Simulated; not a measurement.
**Be₂H (doublet): one geometry, many settings at distance Be1–H3 = 1.878 Å**

Aim: run Be₂H (doublet) at one geometry under a spread of methods and options, and see what each costs and gives.

Method: the settings change from run to run; program: unnamed code, Gaussian basis.

16 further runs of the same task are left out: 3 for a known fault of the program, 10 that didn't finish, 3 set aside as unsound or not needed. Runs told in other sessions of the task aren't counted.

**1. The system**

The geometry derives from a PBE0/def2-TZVP stationary point (not a proven minimum). One bond is set to the value named and the two fragments are kept rigid.

3 atoms, charge 0, spin multiplicity 2.

Atoms are counted from 1 here; the program's logs count them from 0.


**2. CASSCF(3,7)/def2-SVP**

in.yaml

```yaml
crystal:
  periodic: [false, false, false]
  atoms:
    - {symbol: Be, position_ang: [0.000000, 0.000000, 0.090096]}
    - {symbol: Be, position_ang: [0.000000, 0.000000, -2.058193]}
    - {symbol: H, position_ang: [0.000000, 0.000000, 1.968096]}
basis:
  gaussian: {orbitals: def2-SVP, fitting: {mean_field: def2-universal-jkfit}}
magnetization: {spin_polarized: false, initial_magnetization: 1}
correlation: {active_space: {window: {electrons: 3, orbitals: 7}}}
scf: {lower_state_search: full}
```

Started as:

```console
$ dft run in.yaml --threads 1 --pin off --events-out ev --progress --plain --max-ram 2393MiB
```

Standard output:

```text
Functional definition: HF
  name "HF"
  cite "Fock, Z. Phys. 61, 126 (1930) doi:10.1007/BF01340294"
  parent pbe
  exchange = exact_x
  correlation = 0
120 factors; integrals over basis functions are off by at most 5.3e-1 eV
mean field evaluation 1: about -806.1788 eV, gradient 8.2e0 eV
mean field evaluation 2: about -807.4686 eV, gradient 3.7e0 eV
mean field evaluation 4: about -807.9648 eV, gradient 3.0e-1 eV
mean field evaluation 8: about -807.9665 eV, gradient 1.1e-6 eV
mean field evaluation 16: about -806.5160 eV, gradient 1.2e-1 eV
mean field -807.96654702 eV, -29.6922229436 hartree, gradient 1.1e-6 eV, S^2 0.750000; 4 other end points of the search recorded, 0 dependent functions left out
reference -807.96654702 eV, -29.6922229436 hartree; 5, 4 occupied and 18, 19 virtual orbitals, 120 factors
state -808.77745730 eV, -29.7220233468 hartree
1 active orbitals were swapped for others, from the solution at -808.77299981 eV, -29.7218595371 hartree to that at -808.77745730 eV, -29.7220233468 hartree; typed "places" are swapped only where nearly empty or full, and so, without "given_window_search", are "orbital_numbers", "shells" and a window whose orbitals a file names under [Active]
Total energy: -808.77745730 eV, -29.7220233468 hartree
```

It took 0.6 s on 1 thread of Arm Neoverse V1, shared host.

From the report: 147 determinants; active occupations 1.94, 1.00, 0.05, 0.00, 0.00, 0.00, 0.00.

**3. CASCI(1,4)/def2-mTZVP**

in.yaml

```yaml
crystal:
  periodic: [false, false, false]
  atoms:
    - {symbol: Be, position_ang: [0.000000, 0.000000, 0.090096]}
    - {symbol: Be, position_ang: [0.000000, 0.000000, -2.058193]}
    - {symbol: H, position_ang: [0.000000, 0.000000, 1.968096]}
basis:
  gaussian: {orbitals: def2-mTZVP}
magnetization: {spin_polarized: false, initial_magnetization: 1}
correlation: {active_space: {window: {electrons: 1, orbitals: 4}, fixed_orbitals: true}}
accuracy: high
```

The command is unchanged.

Standard output:

```text
Functional definition: HF
  name "HF"
  cite "Fock, Z. Phys. 61, 126 (1930) doi:10.1007/BF01340294"
  parent pbe
  exchange = exact_x
  correlation = 0
552 factors; integrals over basis functions are off by at most 3.2e-9 eV
mean field evaluation 1: about -806.9688 eV, gradient 8.1e0 eV
mean field evaluation 2: about -806.9719 eV, gradient 8.1e0 eV
mean field evaluation 4: about -808.6306 eV, gradient 1.9e0 eV
mean field evaluation 8: about -808.7479 eV, gradient 1.8e-3 eV
mean field evaluation 16: about -807.9741 eV, gradient 2.3e0 eV
mean field evaluation 32: about -808.7734 eV, gradient 9.8e-3 eV
mean field -808.74790828 eV, -29.7209374401 hartree, gradient 2.9e-8 eV, S^2 0.750000; 4 other end points of the search recorded, 0 dependent functions left out
reference -808.74790828 eV, -29.7209374401 hartree; 5, 4 occupied and 20, 21 virtual orbitals, 552 factors
state -808.74790828 eV, -29.7209374401 hartree
Total energy: -808.74790828 eV, -29.7209374401 hartree
```

Run time: 0.21 s. Hardware: 1 thread of Arm Neoverse V1, shared host.

From the report: 2 determinants; active occupations 1.00, 0.00, 0.00, 0.00. With so small a space the active step adds no correlation: the energy is the mean field's.

**4. MP2 on UHF/cc-pVDZ**

in.yaml

```yaml
crystal:
  periodic: [false, false, false]
  atoms:
    - {symbol: Be, position_ang: [0.000000, 0.000000, 0.090096]}
    - {symbol: Be, position_ang: [0.000000, 0.000000, -2.058193]}
    - {symbol: H, position_ang: [0.000000, 0.000000, 1.968096]}
basis:
  gaussian: {orbitals: cc-pVDZ}
magnetization: {spin_polarized: true, initial_magnetization: 1}
correlation: {method: mp2, electrons: valence}
```

Launched as before.

Standard output:

```text
Functional definition: HF
  name "HF"
  cite "Fock, Z. Phys. 61, 126 (1930) doi:10.1007/BF01340294"
  parent pbe
  exchange = exact_x
  correlation = 0
302 factors; integrals over basis functions are off by at most 1.4e-3 eV
mean field evaluation 1: about -806.8916 eV, gradient 7.1e0 eV
mean field evaluation 2: about -806.9187 eV, gradient 7.2e0 eV
mean field evaluation 4: about -808.6776 eV, gradient 1.9e0 eV
mean field evaluation 8: about -808.8460 eV, gradient 2.1e-1 eV
mean field evaluation 16: about -808.8506 eV, gradient 1.2e-6 eV
mean field evaluation 32: about -806.1714 eV, gradient 6.5e0 eV
mean field -808.85058254 eV, -29.7247106497 hartree, gradient 1.4e-6 eV, S^2 0.758153; 6 other end points of the search recorded, 0 dependent functions left out
reference -808.85058254 eV, -29.7247106497 hartree; 5, 4 occupied and 28, 29 virtual orbitals, 302 factors
second order -1.57833436 eV of doubles, -0.00000000 eV of singles
Total energy: -810.42891690 eV, -29.7827133675 hartree
```

Wall time 0.21 s (1 thread of Arm Neoverse V1, shared host).

From the report: ⟨S²⟩ of the determinant 0.758 (pure doublet: 0.75).

**5. NEVPT2(1,6)/cc-pVDZ**

in.yaml: that of step 4 with these lines changed.

```diff
@@ -8,3 +8,3 @@
   gaussian: {orbitals: cc-pVDZ}
-magnetization: {spin_polarized: true, initial_magnetization: 1}
-correlation: {method: mp2, electrons: valence}
+magnetization: {spin_polarized: false, initial_magnetization: 1}
+correlation: {method: sc_nevpt2, electrons: outside_noble_gas, active_space: {window: {electrons: 1, orbitals: 6}}}
```

Launched as before.

Standard output:

```text
Functional definition: HF
  name "HF"
  cite "Fock, Z. Phys. 61, 126 (1930) doi:10.1007/BF01340294"
  parent pbe
  exchange = exact_x
  correlation = 0
302 factors; integrals over basis functions are off by at most 1.4e-3 eV
mean field evaluation 1: about -806.9806 eV, gradient 8.1e0 eV
mean field evaluation 2: about -807.0084 eV, gradient 8.3e0 eV
mean field evaluation 4: about -808.7005 eV, gradient 1.9e0 eV
mean field evaluation 8: about -808.8227 eV, gradient 2.5e-1 eV
mean field evaluation 16: about -808.0324 eV, gradient 2.8e0 eV
mean field evaluation 32: about -807.4601 eV, gradient 8.2e-1 eV
mean field -808.82498619 eV, -29.7237700014 hartree, gradient 1.3e-6 eV, S^2 0.750000; 4 other end points of the search recorded, 0 dependent functions left out
reference -808.82498619 eV, -29.7237700014 hartree; 5, 4 occupied and 28, 29 virtual orbitals, 302 factors
state -808.82498619 eV, -29.7237700014 hartree
state -808.82498619 eV, -29.7237700014 hartree; corrected -810.34179326 eV, -29.7795116328 hartree
WARN: 5 active orbitals are nearly empty or full. The corrections depend on them more than the energy does, and are more stable in an active space without them
Total energy: -810.34179326 eV, -29.7795116328 hartree
```

It took 0.39 s on 1 thread of Arm Neoverse V1, shared host.

From the report: 2 determinants; active occupations 1.00, 0.00, 0.00, 0.00, 0.00, 0.00. The report marks this result as in doubt.

**6. BCCD on ROHF/x2c-TZVPPall**

in.yaml

```yaml
crystal:
  periodic: [false, false, false]
  atoms:
    - {symbol: Be, position_ang: [0.000000, 0.000000, 0.090096]}
    - {symbol: Be, position_ang: [0.000000, 0.000000, -2.058193]}
    - {symbol: H, position_ang: [0.000000, 0.000000, 1.968096]}
basis:
  gaussian: {orbitals: x2c-TZVPPall}
magnetization: {spin_polarized: false, initial_magnetization: 1}
correlation: {method: bccd, electrons: valence}
output: {forces: true}
```

The command is unchanged.

Standard output:

```text
Functional definition: HF
  name "HF"
  cite "Fock, Z. Phys. 61, 126 (1930) doi:10.1007/BF01340294"
  parent pbe
  exchange = exact_x
  correlation = 0
381 factors; integrals over basis functions are off by at most 1.6e-3 eV
mean field evaluation 1: about -807.1770 eV, gradient 8.3e0 eV
mean field evaluation 2: about -807.1799 eV, gradient 8.3e0 eV
mean field evaluation 4: about -808.8499 eV, gradient 2.1e0 eV
mean field evaluation 8: about -808.9945 eV, gradient 2.6e-1 eV
mean field evaluation 16: about -807.1770 eV, gradient 8.3e0 eV
mean field evaluation 32: about -807.5132 eV, gradient 9.7e-5 eV
mean field evaluation 64: about -804.0741 eV, gradient 1.5e-3 eV
mean field evaluation 96: about -807.5128 eV, gradient 9.1e-2 eV
mean field -808.99681829 eV, -29.7300847143 hartree, gradient 1.9e-6 eV, S^2 0.750000; 4 other end points of the search recorded, 0 dependent functions left out
mean field evaluation 128: about -809.0214 eV, gradient 1.3e-1 eV
determinant -808.99681829 eV, -29.7300847143 hartree, with singles and doubles -813.06478310 eV, -29.8795796638 hartree
determinant -807.51322037 eV, -29.6755634965 hartree, with singles and doubles -811.91080256 eV, -29.8371716610 hartree
reference -808.99681829 eV, -29.7300847143 hartree; 5, 4 occupied and 47, 48 virtual orbitals, 381 factors
second order -3.17032181 eV of doubles, -0.01097666 eV of singles
cycle   1  -4.02043860 eV  change   -2.1e-1 eV  update   2.6e-2
cycle   2  -4.02946529 eV  change   -9.0e-3 eV  update   1.0e-2
cycle   3  -4.03384338 eV  change   -4.4e-3 eV  update   5.7e-3
cycle   4  -4.03722572 eV  change   -3.4e-3 eV  update   3.0e-3
cycle   5  -4.03768817 eV  change   -4.6e-4 eV  update   1.2e-3
cycle   6  -4.03770384 eV  change   -1.6e-5 eV  update   4.1e-4
cycle   7  -4.03776396 eV  change   -6.0e-5 eV  update   1.7e-4
cycle   8  -4.03778143 eV  change   -1.7e-5 eV  update   8.3e-5
cycle   9  -4.03777249 eV  change    8.9e-6 eV  update   4.2e-5
cycle  10  -4.03776548 eV  change    7.0e-6 eV  update   1.9e-5
cycle  11  -4.03776538 eV  change    1.0e-7 eV  update   7.4e-6
cycle  12  -4.03776619 eV  change   -8.1e-7 eV  update   3.0e-6
cycle  13  -4.03776641 eV  change   -2.1e-7 eV  update   1.2e-6
cycle  14  -4.03776638 eV  change    2.6e-8 eV  update   5.3e-7
the calculation of the forces begins
Total energy: -813.03458467 eV, -29.8784698919 hartree
Relativity: scalar
Atom 0 at     0.000000     0.000000     0.090096 Å, force     0.000000    -0.000000     2.867986 eV/Å
Atom 1 at     0.000000     0.000000    -2.058193 Å, force    -0.000000     0.000000    -0.080894 eV/Å
Atom 2 at     0.000000     0.000000     1.968096 Å, force     0.000000     0.000000    -2.787092 eV/Å
Dipole moment:    -0.000000    -0.000000    -0.260762 e Å
```

Wall time 6.5 s (1 thread of Arm Neoverse V1, shared host).

From the report: correlation -4.0378 eV; largest double amplitude 0.06.

(Part 1 of 2 ends here.)
